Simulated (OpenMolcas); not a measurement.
# Pd²⁺ among point charges: CASSCF and CASPT2 levels and susceptibility

Aim: the splitting of the states of Pd²⁺ in the field of 5 point charges, its lowest levels with spin-orbit coupling and its magnetic susceptibility.

The numbers are computed with OpenMolcas 26.06 (state-averaged CASSCF and CASPT2, spin-orbit coupling by RASSI with atomic mean-field integrals), except any that are marked as measured or tabulated.

### 1 Starting point

```
Species                           : Pd²⁺ (palladium, Z = 46, 44 electrons)
Basis                             : ANO-RCC-VDZP [6s5p3d1f], 43 functions
Scalar Hamiltonian                : DKH2, point nucleus
Inactive shells                   : 1s 2s 2p 3s 3p 3d 4s 4p
Active space                      : 8 electrons in 5 orbitals (4d)
Some configurations of this space : 4d⁸
Orbitals                          : optimised for each spin and parity, averaged over all roots
```

Outer shells as boxes (Hund's rule):

4d8
```
4d [↑↓][↑↓][↑↓][↑ ][↑ ]
```

The ion sits among 5 point charges of -0.75 e arranged as a trigonal bipyramid (D3h), 1.89 Å from the ion, with the axial distance 2.041 Å.

The work runs as a chain of OpenMolcas steps in one folder; each step below is one input file. Labels, J, g values, rates, χT and fits are worked out afterwards by a script from the matrices that RASSI stores.

### 2 One- and two-electron integrals

The input, a.inp:

```
&GATEWAY
Coord
1

Pd 0.0 0.0 0.0
Basis=ANO-RCC-VDZP
Group=NoSym
NoMove
AngMom=0.0 0.0 0.0
AMFI
XField
5 Angstrom 0
1.890000 0.000000 0.000000 -0.750000
-0.945000 1.636788 0.000000 -0.750000
-0.945000 -1.636788 0.000000 -0.750000
0.000000 0.000000 2.041200 -0.750000
0.000000 0.000000 -2.041200 -0.750000
&SEWARD
```

Launch:

```console
OMP_NUM_THREADS=1 MOLCAS_MEM=1689 MOLCAS_PROJECT=a pymolcas a.inp > a.log
```

What it wrote:

```text
Basis set label: PD.ANO-RCC...6S5P3D1F.

      Electronic valence basis set:
      ------------------
      Associated Effective Charge  46.000000 au
      Associated Actual Charge     46.000000 au
      Nuclear Model: Point charge

      Shell  nPrim  nBasis  Cartesian Spherical Contaminant
         s      21       6        X
         p      18       5        X
         d      13       3                 X
         f       6       1                 X
                  Relativistic Douglas-Kroll-Hess integrals:
                    - DKH order of Hamiltonian: 2
                    - DKH order of Properties : 0
                  Atomic mean-field integrals
```

### 3 Reference wave functions, triplets, 10 roots

The input, a.inp:

```
&RASSCF
FileOrb=start.orb
Symmetry=1
Spin=3
nActEl=8 0 0
Inactive=18
Ras2=5
CIRoot=10 10 1
SDav=10
CIMx=300
Iter=120 100
PrWF=0.3
OrbListing=Nothing
MaxOrb=0
>>> COPY $Project.JobIph JOB001
```

start.orb holds the contracted functions of the basis, ordered by shell, or the orbitals of the step before.

What it wrote (excerpt; [...] marks lines left out):

```text
[...]
      Number of active orbitals                  5
[...]
      Spin quantum number                      1.0
[...]
      Active orbitals                            5
[...]
      Number of CSFs                            10
      Number of root(s) required                10
[...]
      Convergence after  9 iterations
[...]
      Natural orbitals and occupation numbers for root  1
      sym 1:   1.000000   2.000000   1.000000   2.000000   2.000000
      Natural orbitals and occupation numbers for root  2
      sym 1:   2.000000   2.000000   1.000000   2.000000   1.000000
      Natural orbitals and occupation numbers for root  3
      sym 1:   1.744054   1.744054   2.000000   1.255946   1.255946
::    RASSCF root number  1 Total energy:  -5043.06874255
::    RASSCF root number  2 Total energy:  -5043.06874255
::    RASSCF root number  3 Total energy:  -5043.05718902
[...]
::    RASSCF root number  7 Total energy:  -5043.04926826
::    RASSCF root number  8 Total energy:  -5042.99483760
::    RASSCF root number  9 Total energy:  -5042.99483760
::    RASSCF root number 10 Total energy:  -5042.99152895
```

### 4 Reference wave functions, singlets, 15 roots

The input, a.inp:

```
&RASSCF
FileOrb=start.orb
Symmetry=1
Spin=1
nActEl=8 0 0
Inactive=18
Ras2=5
CIRoot=15 15 1
SDav=15
CIMx=300
Iter=120 100
PrWF=0.3
OrbListing=Nothing
MaxOrb=0
>>> COPY $Project.JobIph JOB002
```

What it wrote (excerpt; [...] marks lines left out):

```text
[...]
      Number of active orbitals                  5
[...]
      Spin quantum number                      0.0
[...]
      Active orbitals                            5
[...]
      Number of CSFs                            15
      Number of root(s) required                15
[...]
      Convergence after  7 iterations
[...]
      Natural orbitals and occupation numbers for root  1
      sym 1:   1.597675   1.975682   0.853286   1.975682   1.597675
      Natural orbitals and occupation numbers for root  2
      sym 1:   1.178667   1.821313   1.178707   1.821313   2.000000
      Natural orbitals and occupation numbers for root  3
      sym 1:   1.999987   1.821313   1.175476   1.821313   1.181910
::    RASSCF root number  1 Total energy:  -5043.01128853
::    RASSCF root number  2 Total energy:  -5043.00704588
::    RASSCF root number  3 Total energy:  -5043.00704588
[...]
::    RASSCF root number 12 Total energy:  -5042.96909942
::    RASSCF root number 13 Total energy:  -5042.96819283
::    RASSCF root number 14 Total energy:  -5042.96804282
::    RASSCF root number 15 Total energy:  -5042.84625981
```

### 5 RASSI: spin-orbit coupling between the states

The input, a.inp:

```
&RASSI
NrOfJobIphs=2 10 15
1 2 3 4 5 6 7 8 9 10
1 2 3 4 5 6 7 8 9 10 11 12 13 14 15
IphNames
JOB001
JOB002
EJob
SpinOrbit
DIPRint=1.0
SOCoupling=1000.0
Subsets=2
Property=9
'ANGMOM' 1 'ANGMOM' 2 'ANGMOM' 3 'MLTPL  1' 1 'MLTPL  1' 2 'MLTPL  1' 3
'AMFI' 1 'AMFI' 2 'AMFI' 3
SOProperty=3
'ANGMOM' 1 'ANGMOM' 2 'ANGMOM' 3
```

Launch:

```console
OMP_NUM_THREADS=1 MOLCAS_MEM=1689 MOLCAS_PROJECT=a pymolcas a.inp > a.log
```

What it wrote:

```text
SPIN-FREE ENERGIES:
  (Shifted by EMIN (a.u.) =      -5043.0687425516)

 SF State       Relative EMIN(au)   Rel lowest level(eV)    D:o, cm**(-1)      L_eff

     1             0.0000000000        0.0000000000              0.0000         3.0
     2             0.0000000000        0.0000000000              0.0000         3.0
     3             0.0115535289        0.3143875376           2535.7065         3.0
     4             0.0115535289        0.3143875376           2535.7065         3.0
     5             0.0166697016        0.4536056887           3658.5766         3.0
     6             0.0167153873        0.4548488597           3668.6035         3.0
     7             0.0194742921        0.5299224829           4274.1131         3.0
    11             0.0574540174        1.5634034597          12609.6993         2.3
    12             0.0616966713        1.6788519524          13540.8542         2.2
    13             0.0616966713        1.6788519524          13540.8542         2.2
    14             0.0688106259        1.8724325187          15102.1867         2.1
    15             0.0688106259        1.8724325187          15102.1867         2.1
     8             0.0739049485        2.0110560978          16220.2613         1.0
     9             0.0739049485        2.0110560978          16220.2613         1.0
    10             0.0772136066        2.1010892718          16946.4278         1.0
    16             0.0922387925        2.5099454084          20244.0750         4.0
    17             0.0922387925        2.5099454084          20244.0750         4.0
    18             0.0925747236        2.5190865601          20317.8033         3.8
    19             0.0958737017        2.6088563280          21041.8453         4.0
    20             0.0958737017        2.6088563280          21041.8453         4.0
    21             0.0996431326        2.7114277672          21869.1398         3.9
    22             0.0996431326        2.7114277672          21869.1398         3.9
    23             0.1005497233        2.7360973569          22068.1134         4.0
    24             0.1006997340        2.7401793581          22101.0370         4.0
    25             0.2224827398        6.0540637649          48829.3173         0.1
     Dipole printing threshold changed to   1.00000000E+00

++ Dipole transition strengths (spin-free states):
   -----------------------------------------------
     for osc. strength at least  1.00000000E+00

  ( Max oscillator strength is only    1.4478735234983604E-005 )
--
Eigenvalues of complex Hamiltonian:
   -----------------------------------
  (Shifted by EMIN (a.u.) =      -5043.0687425516)

 SO State       Relative EMIN(au)   Rel lowest level(eV)    D:o, cm**(-1)     J-value

     1            -0.0092185528        0.0000000000              0.0000         2.8
     2            -0.0092164268        0.0000578503              0.4666         2.8
     3            -0.0064273978        0.0759511967            612.5877         3.4
     4            -0.0064273978        0.0759511960            612.5877         3.4
     5            -0.0011388268        0.2198605457           1773.2949         3.7
     6            -0.0011388268        0.2198605455           1773.2949         3.7
     7             0.0039491078        0.3583102979           2889.9675         3.9
     8             0.0053602635        0.3967097995           3199.6803         1.6
     9             0.0053602635        0.3967097995           3199.6803         1.6
    10             0.0117758465        0.5712867065           4607.7380         2.8
    11             0.0117758464        0.5712867059           4607.7380         2.8
    12             0.0119715584        0.5766123007           4650.6918         2.4
    13             0.0119715585        0.5766123017           4650.6919         2.4
    14             0.0151575038        0.6633062913           5349.9260         3.0
    15             0.0181873634        0.7457529701           6014.9033         1.5
    16             0.0182301591        0.7469175010           6024.2959         1.5
    17             0.0247150317        0.9233798747           7447.5610         2.3
    18             0.0247150317        0.9233798745           7447.5609         2.3
    19             0.0254568671        0.9435662446           7610.3750         2.1
    20             0.0258114743        0.9532155962           7688.2023         1.3
    21             0.0258114743        0.9532155964           7688.2023         1.3
    22             0.0572504709        1.8087142776          14588.2645         2.2
    23             0.0578273545        1.8244120796          14714.8758         1.2
    24             0.0578273546        1.8244120808          14714.8758         1.2
    25             0.0605935548        1.8996842228          15321.9866         1.8
    26             0.0605935548        1.8996842230          15321.9866         1.8
    27             0.0763043483        2.3271966952          18770.1072         2.1
    28             0.0773434096        2.3554709939          18998.1548         1.3
    29             0.0773434096        2.3554709931          18998.1548         1.3
    30             0.0775069003        2.3599198013          19034.0368         1.0
    31             0.0788117433        2.3954263871          19320.4168         0.9
    32             0.0788117433        2.3954263870          19320.4168         0.9
    33             0.0802310637        2.4340480631          19631.9216         0.6
    34             0.0825329732        2.4966862119          20137.1323         1.9
    35             0.0825329732        2.4966862117          20137.1323         1.9
    36             0.0931113985        2.7845398279          22458.8283         3.8
    37             0.0931113985        2.7845398278          22458.8283         3.8
    38             0.0940077915        2.8089319261          22655.5639         3.7
    39             0.0964410465        2.8751441666          23189.6016         1.6
    40             0.0964410465        2.8751441666          23189.6016         1.6
    41             0.1005234360        2.9862316436          24085.5825         3.3
Weights of the five most important spin-orbit-free states for each spin-orbit state.

 SO State  Total energy (au)           Spin-free states, spin, and weights
 -------------------------------------------------------------------------------------------------------
    1        -0.009219       1 1.0  0.4680    2 1.0  0.4680    5 1.0  0.0600   24 0.0  0.0041    4 1.0  0.0000
    2        -0.009216       1 1.0  0.4681    2 1.0  0.4681    6 1.0  0.0598   23 0.0  0.0041    3 1.0  0.0000
    3        -0.006427       2 1.0  0.7252    3 1.0  0.1227    4 1.0  0.1227    5 1.0  0.0116    6 1.0  0.0115
    4        -0.006427       1 1.0  0.7252    3 1.0  0.1227    4 1.0  0.1227    5 1.0  0.0116    6 1.0  0.0115
    5        -0.001139       4 1.0  0.4294    2 1.0  0.2369    1 1.0  0.2369    7 1.0  0.0903   17 0.0  0.0039
    6        -0.001139       3 1.0  0.4294    2 1.0  0.2369    1 1.0  0.2369    7 1.0  0.0903   16 0.0  0.0039
    7         0.003949       7 1.0  0.3874    4 1.0  0.3004    3 1.0  0.3004   11 0.0  0.0069   18 0.0  0.0045
    8         0.005360       5 1.0  0.4980    6 1.0  0.4958   20 0.0  0.0031   19 0.0  0.0031   13 0.0  0.0000
    9         0.005360       5 1.0  0.4980    6 1.0  0.4958   19 0.0  0.0031   20 0.0  0.0031   12 0.0  0.0000
   10         0.011776       7 1.0  0.2731    1 1.0  0.2377    2 1.0  0.2377    3 1.0  0.2375   15 0.0  0.0108
   11         0.011776       7 1.0  0.2731    1 1.0  0.2377    2 1.0  0.2377    4 1.0  0.2375   14 0.0  0.0108
   12         0.011972       4 1.0  0.3734    3 1.0  0.3734    2 1.0  0.2256    6 1.0  0.0104    5 1.0  0.0103
```

These steps: 4.6 s of run time, 1 thread of Arm Neoverse V2, shared host.

States without spin-orbit coupling:

| state | degeneracy | E (cm-1) | free-ion L (%) |
| --- | --- | --- | --- |
| 3E | 2 | 0 | F (100) |
| 3E | 2 | 2536 | F (99) |
| 3A1 | 1 | 3659 | F (100) |
| 3A2 | 1 | 3669 | F (100) |
| 3A2 | 1 | 4274 | F (100) |
| 1A1 | 1 | 12610 | D (89) |
| 1E | 2 | 13541 | D (93) |
| 1E | 2 | 15102 | D (97) |
| 3E | 2 | 16220 | P (99) |
| 3A2 | 1 | 16946 | P (100) |
| 1E | 2 | 20244 | G (97) |
| 1A1 | 1 | 20318 | G (89) |
| 1E | 2 | 21042 | G (100) |
| 1E | 2 | 21869 | G (93) |
| 1A1 | 1 | 22068 | G (100) |
| 1A2 | 1 | 22101 | G (100) |
| 1A1 | 1 | 48829 | S (99) |

With spin-orbit coupling:

```tsv
E (cm-1)	Degeneracy	Label	2S+1	g
0.0	1	A2	3	
0.5	1	A1	3	
612.6	2	E	3	0.00 0.00 4.44
1773	2	E	3	0.00 0.00 1.22
2890	1	A1	3	
3200	2	E	3	0.00 0.00 9.98
4608	2	E	3	0.00 0.00 1.59
4651	2	E	3	0.00 0.00 5.45
5350	1	A2	3	
6015	1	A2	3	
6024	1	A1	3	
7448	2	E	3	0.00 0.00 3.19
7610	1	A1	3	
7688	2	E	3	0.00 0.00 2.23
14588	1	A1	1	
14715	2	E	1	0.00 0.00 4.59
15322	2	E	3	0.00 0.00 2.37
18770	1	A1	3	
18998	2	E	3	0.00 0.00 5.24
19034	1	A2	3	
19320	2	E	3	0.00 0.00 2.58
19632	1	A1	3	
20137	2	E	3	0.00 0.00 3.01
22459	2	E	1	0.00 0.00 2.01
```

Labels of spin-orbit levels are those of the rotation subgroup (D3 for D3h). Principal g values are given for doublets only; a zero marks a field direction without first-order Zeeman splitting.

Powder χT (cm³ K/mol): 1.92 at 2 K, 1.95 at 5 K, 1.96 at 10 K, 2.00 at 20 K, 2.09 at 50 K, 2.25 at 100 K, 2.40 at 150 K, 2.53 at 200 K, 2.65 at 250 K, 2.74 at 300 K.

Orbitals of the lowest block (energies include the constant potential of the surroundings):

| shell | space | energy (hartree) | mean occupation | ⟨r²⟩ (bohr²) |
| --- | --- | --- | --- | --- |
| 1s | inactive | -898.9475 | 2.000 | 0.00133 |
| 2s | inactive | -134.2716 | 2.000 | 0.0224 |
| 2p | inactive | -120.2047 | 6.000 | 0.0177 |
| 3s | inactive | -25.4750 | 2.000 | 0.163 |
| 3p | inactive | -20.7181 | 6.000 | 0.165 |
| 3d | inactive | -13.1426 | 10.000 | 0.152 |
| 4s | inactive | -3.7958 | 2.000 | 1.03 |
| 4p | inactive | -2.3401 | 6.000 | 1.24 |
| 4d | RAS2 |  | 8.000 | 2.36 |

(Continued in part 2 of 2.)
